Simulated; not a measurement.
**CH₃BOSe: a spread of methods and bases**

Aim: run CH₃BOSe under a spread of inputs, and see what each costs and gives.

Program: an electronic-structure code, Gaussian basis. Level of theory: the settings change from run to run. These are calculated values, not measurements.

## Step 1: The relaxed structure

The geometry comes from an earlier relaxation with PBE0-D4 in a triple-zeta def2 set; it is a stationary point, not always the lowest conformer.

7 atoms, charge 0, spin multiplicity 1.

Atoms are counted from 1 here; the program's logs count them from 0.

Bond lengths: B1–Se2 1.899 Å, B1–H5 1.189 Å, B1–H6 1.194 Å, Se2–C3 1.960 Å, C3–O4 1.184 Å, C3–H7 1.107 Å. Angles: Se2–B1–H5 118.4°, Se2–B1–H6 118.6°, H5–B1–H6 123.0°, B1–Se2–C3 96.6°, Se2–C3–O4 123.7°, Se2–C3–H7 111.2°, O4–C3–H7 125.1°.

## Step 2: PBE-QIDH/cc-pVDZ

Options: charge +1, multiplicity 2, atoms shaken by 0.03 Å, density fitting with cc-pVTZ-jkfit, relativity set to none.

in.yaml

```yaml
crystal:
  periodic: [false, false, false]
  atoms:
    - {symbol: B, position_ang: [-0.616173, 1.239683, 0.200880]}
    - {symbol: Se, position_ang: [-0.914380, -0.512152, 0.778945]}
    - {symbol: C, position_ang: [0.598504, -1.359162, -0.214696]}
    - {symbol: O, position_ang: [0.760066, -2.516881, -0.108091]}
    - {symbol: H, position_ang: [-1.314735, 2.157206, 0.597178]}
    - {symbol: H, position_ang: [0.304136, 1.415418, -0.529700]}
    - {symbol: H, position_ang: [1.144927, -0.662769, -0.750946]}
basis:
  gaussian: {orbitals: cc-pVDZ, fitting: {mean_field: cc-pVTZ-jkfit}}
total_charge: 1
magnetization: {spin_polarized: true, initial_magnetization: 1}
hamiltonian: {xc: {name: PBE-QIDH}, pseudopotentials: {relativity: none}}
output: {forces: true}
```

Run with:

```console
> dft run in.yaml --threads 2 --pin off --events-out ev --progress --plain --max-ram 4352MiB
```

Standard output:

```text
Functional definition: PBE-QIDH
  name "PBE-QIDH"
  cite "Brémond, Sancho-García, Pérez-Jiménez & Adamo, J. Chem. Phys. 141, 031101 (2014) doi:10.1063/1.4890314"
  cite "Perdew, Burke & Ernzerhof, Phys. Rev. Lett. 77, 3865 (1996) doi:10.1103/PhysRevLett.77.3865"
  parameter a = 3^(-1/3)
  parameter c = 1/3
  exchange = (1 - a)*pbe_x + a*exact_x
  correlation = (1 - c)*pbe_c + c*(mp2_os + mp2_ss)
534 factors; integrals over basis functions are off by at most 1.1e-1 eV
mean field evaluation 1: about -69112.2128 eV, gradient 3.7e1 eV
mean field evaluation 2: about -69112.2125 eV, gradient 3.7e1 eV
mean field evaluation 4: about -69117.8804 eV, gradient 9.7e0 eV
mean field evaluation 8: about -69118.4763 eV, gradient 2.2e-1 eV
mean field evaluation 16: about -69118.4815 eV, gradient 1.5e-2 eV
mean field evaluation 32: about -69118.4816 eV, gradient 1.3e-5 eV
mean field -69118.48164152 eV, -2540.0573501363 hartree, gradient 5.8e-6 eV, S^2 0.775502; 3 other end points of the search recorded, 0 dependent functions left out
12 core orbitals not correlated: weight in the atoms' cores, before any rotation towards them, 1.000 or more for the frozen orbitals, at most 0.000 for the correlated occupied ones
reference -69118.48165019 eV, -2540.0573504551 hartree; 16, 15 occupied and 56, 57 virtual orbitals, 534 factors
second order -15.48643229 eV of doubles, -0.00000000 eV of singles
the calculation of the forces begins
Total energy: -69123.64379429 eV, -2540.2470557516 hartree
Atom 0 at    -0.616173     1.239683     0.200880 Å, force     0.084494     3.731641    -0.633075 eV/Å
Atom 1 at    -0.914380    -0.512152     0.778945 Å, force    -1.360049    -2.437309     1.462449 eV/Å
Atom 2 at     0.598504    -1.359162    -0.214696 Å, force    -0.573736    -3.088491     1.137242 eV/Å
Atom 3 at     0.760066    -2.516881    -0.108091 Å, force    -0.105090     0.463802    -0.064830 eV/Å
Atom 4 at    -1.314735     2.157206     0.597178 Å, force     0.329786    -0.708810    -0.188018 eV/Å
Atom 5 at     0.304136     1.415418    -0.529700 Å, force     0.100718     0.012294    -0.145194 eV/Å
Atom 6 at     1.144927    -0.662769    -0.750946 Å, force     1.523877     2.026873    -1.568575 eV/Å
Dipole moment:     0.051957     0.647186    -0.171557 e Å
```

Wall time 15 s (2 threads of Arm Neoverse V1, shared host).

Largest force 3.786 eV/Å, ⟨S²⟩ 0.776.

## Step 3: r2SCANh/cc-pVTZ

Options: charge -1, multiplicity 2, a grid of angular degree 11, D4 dispersion.

in.yaml

```yaml
crystal:
  periodic: [false, false, false]
  atoms:
    - {symbol: B, position_ang: [-0.591629, 1.267328, 0.194145]}
    - {symbol: Se, position_ang: [-0.900463, -0.504479, 0.802385]}
    - {symbol: C, position_ang: [0.579703, -1.339493, -0.173392]}
    - {symbol: O, position_ang: [0.828620, -2.495738, -0.126646]}
    - {symbol: H, position_ang: [-1.314961, 2.130096, 0.576210]}
    - {symbol: H, position_ang: [0.318148, 1.465568, -0.553383]}
    - {symbol: H, position_ang: [1.141682, -0.591181, -0.765019]}
basis:
  gaussian: {orbitals: cc-pVTZ, final_grid: {core_spheres: 5, valence_spheres: 4, degree: 11}}
total_charge: -1
magnetization: {spin_polarized: true, initial_magnetization: 1}
hamiltonian: {xc: {name: r2SCANh}, dispersion: d4}
output: {forces: true}
```

The command is unchanged.

Standard output:

```text
Functional definition: r2SCANh
  name "r2SCANh"
  cite "Bursch, Neugebauer, Ehlert & Grimme, J. Chem. Phys. 156, 134105 (2022) doi:10.1063/5.0086040"
  cite "Furness, Kaplan, Ning, Perdew & Sun, J. Phys. Chem. Lett. 11, 8208 (2020) doi:10.1021/acs.jpclett.0c02405"
  cite "Furness, Kaplan, Ning, Perdew & Sun, J. Phys. Chem. Lett. 11, 9248 (2020) doi:10.1021/acs.jpclett.0c03077"
  parent r2scan
  parameter a = 0.1
  parameter k0 = 0.174
  parameter k1 = 0.065
  parameter a1 = 4.9479
  exchange = (1 - a)*r2scan_x(k0 = k0, k1 = k1, a1 = a1) + a*exact_x
  correlation = r2scan_c
1108 factors; their error is unknown
mean field evaluation 1: about -69153.1627 eV, gradient 2.9e1 eV
mean field evaluation 2: about -69140.0761 eV, gradient 5.0e1 eV
mean field evaluation 4: about -69157.7838 eV, gradient 1.2e1 eV
mean field evaluation 8: about -69158.5711 eV, gradient 2.4e-1 eV
mean field evaluation 16: about -69158.7307 eV, gradient 1.5e-3 eV
mean field evaluation 32: about -69158.3403 eV, gradient 3.4e0 eV
mean field -69158.73068720 eV, -2541.5364752834 hartree, gradient 5.1e-5 eV, S^2 0.766414; 3 other end points of the search recorded, 0 dependent functions left out
the calculation of the forces begins
reference -69158.73070038 eV, -2541.5364757676 hartree; 29, 28 occupied and 146, 147 virtual orbitals, 1108 factors
Total energy: -69158.77051031 eV, -2541.5379387555 hartree
Atom 0 at    -0.591629     1.267328     0.194145 Å, force    -0.221581     1.320191    -0.102526 eV/Å
Atom 1 at    -0.900463    -0.504479     0.802385 Å, force     0.821128    -1.086625    -0.411668 eV/Å
Atom 2 at     0.579703    -1.339493    -0.173392 Å, force    -1.471670     2.152818     0.695761 eV/Å
Atom 3 at     0.828620    -2.495738    -0.126646 Å, force     0.866221    -2.690473    -0.113938 eV/Å
Atom 4 at    -1.314961     2.130096     0.576210 Å, force    -0.139673     0.178704     0.071426 eV/Å
Atom 5 at     0.318148     1.465568    -0.553383 Å, force     0.176542     0.036774    -0.144783 eV/Å
Atom 6 at     1.141682    -0.591181    -0.765019 Å, force    -0.030967     0.088612     0.005729 eV/Å
Dipole moment:    -0.058786    -0.518642     0.153586 e Å
```

It took 15 s on 2 threads of Arm Neoverse V1, shared host; peak memory 0.48 GiB.

Largest force 2.829 eV/Å, ⟨S²⟩ 0.766.

## Step 4: rPW86-PBE/def2-mTZVP

Options: D4 dispersion.

Changes to in.yaml since step 3:

```diff
@@ -11,6 +11,3 @@
 basis:
-  gaussian: {orbitals: cc-pVTZ, final_grid: {core_spheres: 5, valence_spheres: 4, degree: 11}}
-total_charge: -1
-magnetization: {spin_polarized: true, initial_magnetization: 1}
-hamiltonian: {xc: {name: r2SCANh}, dispersion: d4}
-output: {forces: true}
+  gaussian: {orbitals: def2-mTZVP}
+hamiltonian: {xc: {name: rPW86-PBE}, dispersion: d4}
```

Launched as before.

Standard output:

```text
Functional definition: rPW86-PBE
  name "rPW86-PBE"
  cite "Murray, Lee & Langreth, J. Chem. Theory Comput. 5, 2754 (2009) doi:10.1021/ct900365q"
  cite "Perdew, Burke & Ernzerhof, Phys. Rev. Lett. 77, 3865 (1996) doi:10.1103/PhysRevLett.77.3865"
  parent pbe
  exchange = rpw86_x
  correlation = pbe_c
1012 factors; their error is unknown
mean field evaluation 1: about -69181.1274 eV, gradient 6.6e1 eV
mean field evaluation 2: about -69131.6630 eV, gradient 1.6e2 eV
mean field evaluation 4: about -69189.6457 eV, gradient 1.9e1 eV
mean field evaluation 8: about -69190.5148 eV, gradient 9.7e-2 eV
mean field evaluation 16: about -69190.4676 eV, gradient 4.4e-5 eV
mean field -69190.46756299 eV, -2542.7027839565 hartree, gradient 4.4e-5 eV, S^2 0.000000; 0 other end points of the search recorded, 0 dependent functions left out
reference -69190.46766168 eV, -2542.7027875832 hartree; 28, 28 occupied and 79, 79 virtual orbitals, 1012 factors
Total energy: -69190.62640514 eV, -2542.7086212980 hartree
```

Run time: 3.7 s. Hardware: 2 threads of Arm Neoverse V1, shared host.

## Step 5: revPBE/cc-pVTZ-DK

This run has atoms shaken by 0.03 Å, the search for lower states set to full.

in.yaml

```yaml
crystal:
  periodic: [false, false, false]
  atoms:
    - {symbol: B, position_ang: [-0.509183, 1.273868, 0.155165]}
    - {symbol: Se, position_ang: [-0.901735, -0.552153, 0.782963]}
    - {symbol: C, position_ang: [0.583599, -1.316347, -0.179016]}
    - {symbol: O, position_ang: [0.830177, -2.542583, -0.149703]}
    - {symbol: H, position_ang: [-1.367970, 2.136466, 0.582166]}
    - {symbol: H, position_ang: [0.348449, 1.444183, -0.550623]}
    - {symbol: H, position_ang: [1.130424, -0.617669, -0.786727]}
basis:
  gaussian: {orbitals: cc-pVTZ-DK}
hamiltonian: {xc: {name: revPBE}}
scf: {lower_state_search: full}
output: {forces: true}
```

Same command.

Standard output:

```text
Functional definition: revPBE
  name "revPBE"
  cite "Zhang & Yang, Phys. Rev. Lett. 80, 890 (1998) doi:10.1103/PhysRevLett.80.890"
  cite "Perdew, Burke & Ernzerhof, Phys. Rev. Lett. 77, 3865 (1996) doi:10.1103/PhysRevLett.77.3865"
  parameter kappa = 1.245
  parameter beta = 0.06672455060314922
  exchange = pbe_x(kappa = kappa, mu = beta*pi^2/3)
  correlation = pbe_c(beta = beta)
1101 factors; their error is unknown
mean field evaluation 1: about -69919.7096 eV, gradient 6.0e1 eV
mean field evaluation 2: about -69860.0094 eV, gradient 1.6e2 eV
mean field evaluation 4: about -69926.5640 eV, gradient 2.2e1 eV
mean field evaluation 8: about -69927.6903 eV, gradient 1.0e-1 eV
mean field evaluation 16: about -69927.6644 eV, gradient 4.5e-4 eV
mean field -69927.66435862 eV, -2569.7942665060 hartree, gradient 1.1e-5 eV, S^2 0.000000; 1 other end points of the search recorded, 0 dependent functions left out
the calculation of the forces begins
reference -69927.66440185 eV, -2569.7942680945 hartree; 28, 28 occupied and 147, 147 virtual orbitals, 1101 factors
Total energy: -69927.66440185 eV, -2569.7942680945 hartree
Relativity: scalar
Atom 0 at    -0.509183     1.273868     0.155165 Å, force    -3.332949     0.109515     2.208431 eV/Å
Atom 1 at    -0.901735    -0.552153     0.782963 Å, force     0.017953     1.122711    -0.078388 eV/Å
Atom 2 at     0.583599    -1.316347    -0.179016 Å, force     0.227999    -4.354551     0.318555 eV/Å
Atom 3 at     0.830177    -2.542583    -0.149703 Å, force    -0.389917     2.898627    -0.085316 eV/Å
Atom 4 at    -1.367970     2.136466     0.582166 Å, force     1.311926    -0.962707    -0.643995 eV/Å
Atom 5 at     0.348449     1.444183    -0.550623 Å, force     1.564797     0.418642    -1.209378 eV/Å
Atom 6 at     1.130424    -0.617669    -0.786727 Å, force     0.600191     0.767763    -0.509910 eV/Å
Dipole moment:    -0.038812     0.393582    -0.043754 e Å
```

Wall time 4.2 s (2 threads of Arm Neoverse V1, shared host).

Largest force 4.372 eV/Å, dipole 1.91 D.

## Step 6: RPA/ANO-RCC-VTZP

Set apart from the defaults: coordinates scaled by 0.92, the search for lower states set to off.

in.yaml

```yaml
crystal:
  periodic: [false, false, false]
  atoms:
    - {symbol: B, position_ang: [-0.544299, 1.165942, 0.178613]}
    - {symbol: Se, position_ang: [-0.828426, -0.464121, 0.738194]}
    - {symbol: C, position_ang: [0.533327, -1.232334, -0.159521]}
    - {symbol: O, position_ang: [0.762330, -2.296079, -0.116515]}
    - {symbol: H, position_ang: [-1.209764, 1.959688, 0.530113]}
    - {symbol: H, position_ang: [0.292696, 1.348322, -0.509112]}
    - {symbol: H, position_ang: [1.050347, -0.543886, -0.703817]}
basis:
  gaussian: {orbitals: ANO-RCC-VTZP}
hamiltonian: {xc: {name: HF}}
correlation: {method: rpa}
scf: {lower_state_search: off}
```

Launched as before.

Standard output:

```text
Functional definition: HF
  name "HF"
  cite "Fock, Z. Phys. 61, 126 (1930) doi:10.1007/BF01340294"
  parent pbe
  exchange = exact_x
  correlation = 0
these checks for a lower state are left out or cut short: stability, starts, cluster_reference, orbital_swaps, neighbouring_geometries, increment
1084 factors; integrals over basis functions are off by at most 9.1e-4 eV
mean field evaluation 1: about -69857.6308 eV, gradient 3.5e1 eV
mean field evaluation 2: about -69858.0368 eV, gradient 3.5e1 eV
mean field evaluation 4: about -69860.7560 eV, gradient 3.5e0 eV
mean field evaluation 8: about -69860.8299 eV, gradient 4.1e-1 eV
mean field evaluation 16: about -69860.8316 eV, gradient 1.7e-6 eV
mean field -69860.83156752 eV, -2567.3382067339 hartree, gradient 1.7e-6 eV, S^2 0.000000; 0 other end points of the search recorded, 0 dependent functions left out
12 core orbitals not correlated: weight in the atoms' cores, before any rotation towards them, 1.000 or more for the frozen orbitals, at most 0.000 for the correlated occupied ones
reference -69860.83156752 eV, -2567.3382067339 hartree; 16, 16 occupied and 147, 147 virtual orbitals, 1084 factors
Total energy: -69882.97851182 eV, -2568.1520919254 hartree
Relativity: scalar
Checks for a lower state left out: stability, starts, cluster_reference, orbital_swaps, neighbouring_geometries, increment
```

Run time: 9.5 s. Hardware: 2 threads of Arm Neoverse V1, shared host; peak memory 0.37 GiB.

(Continued in part 2 of 2.)
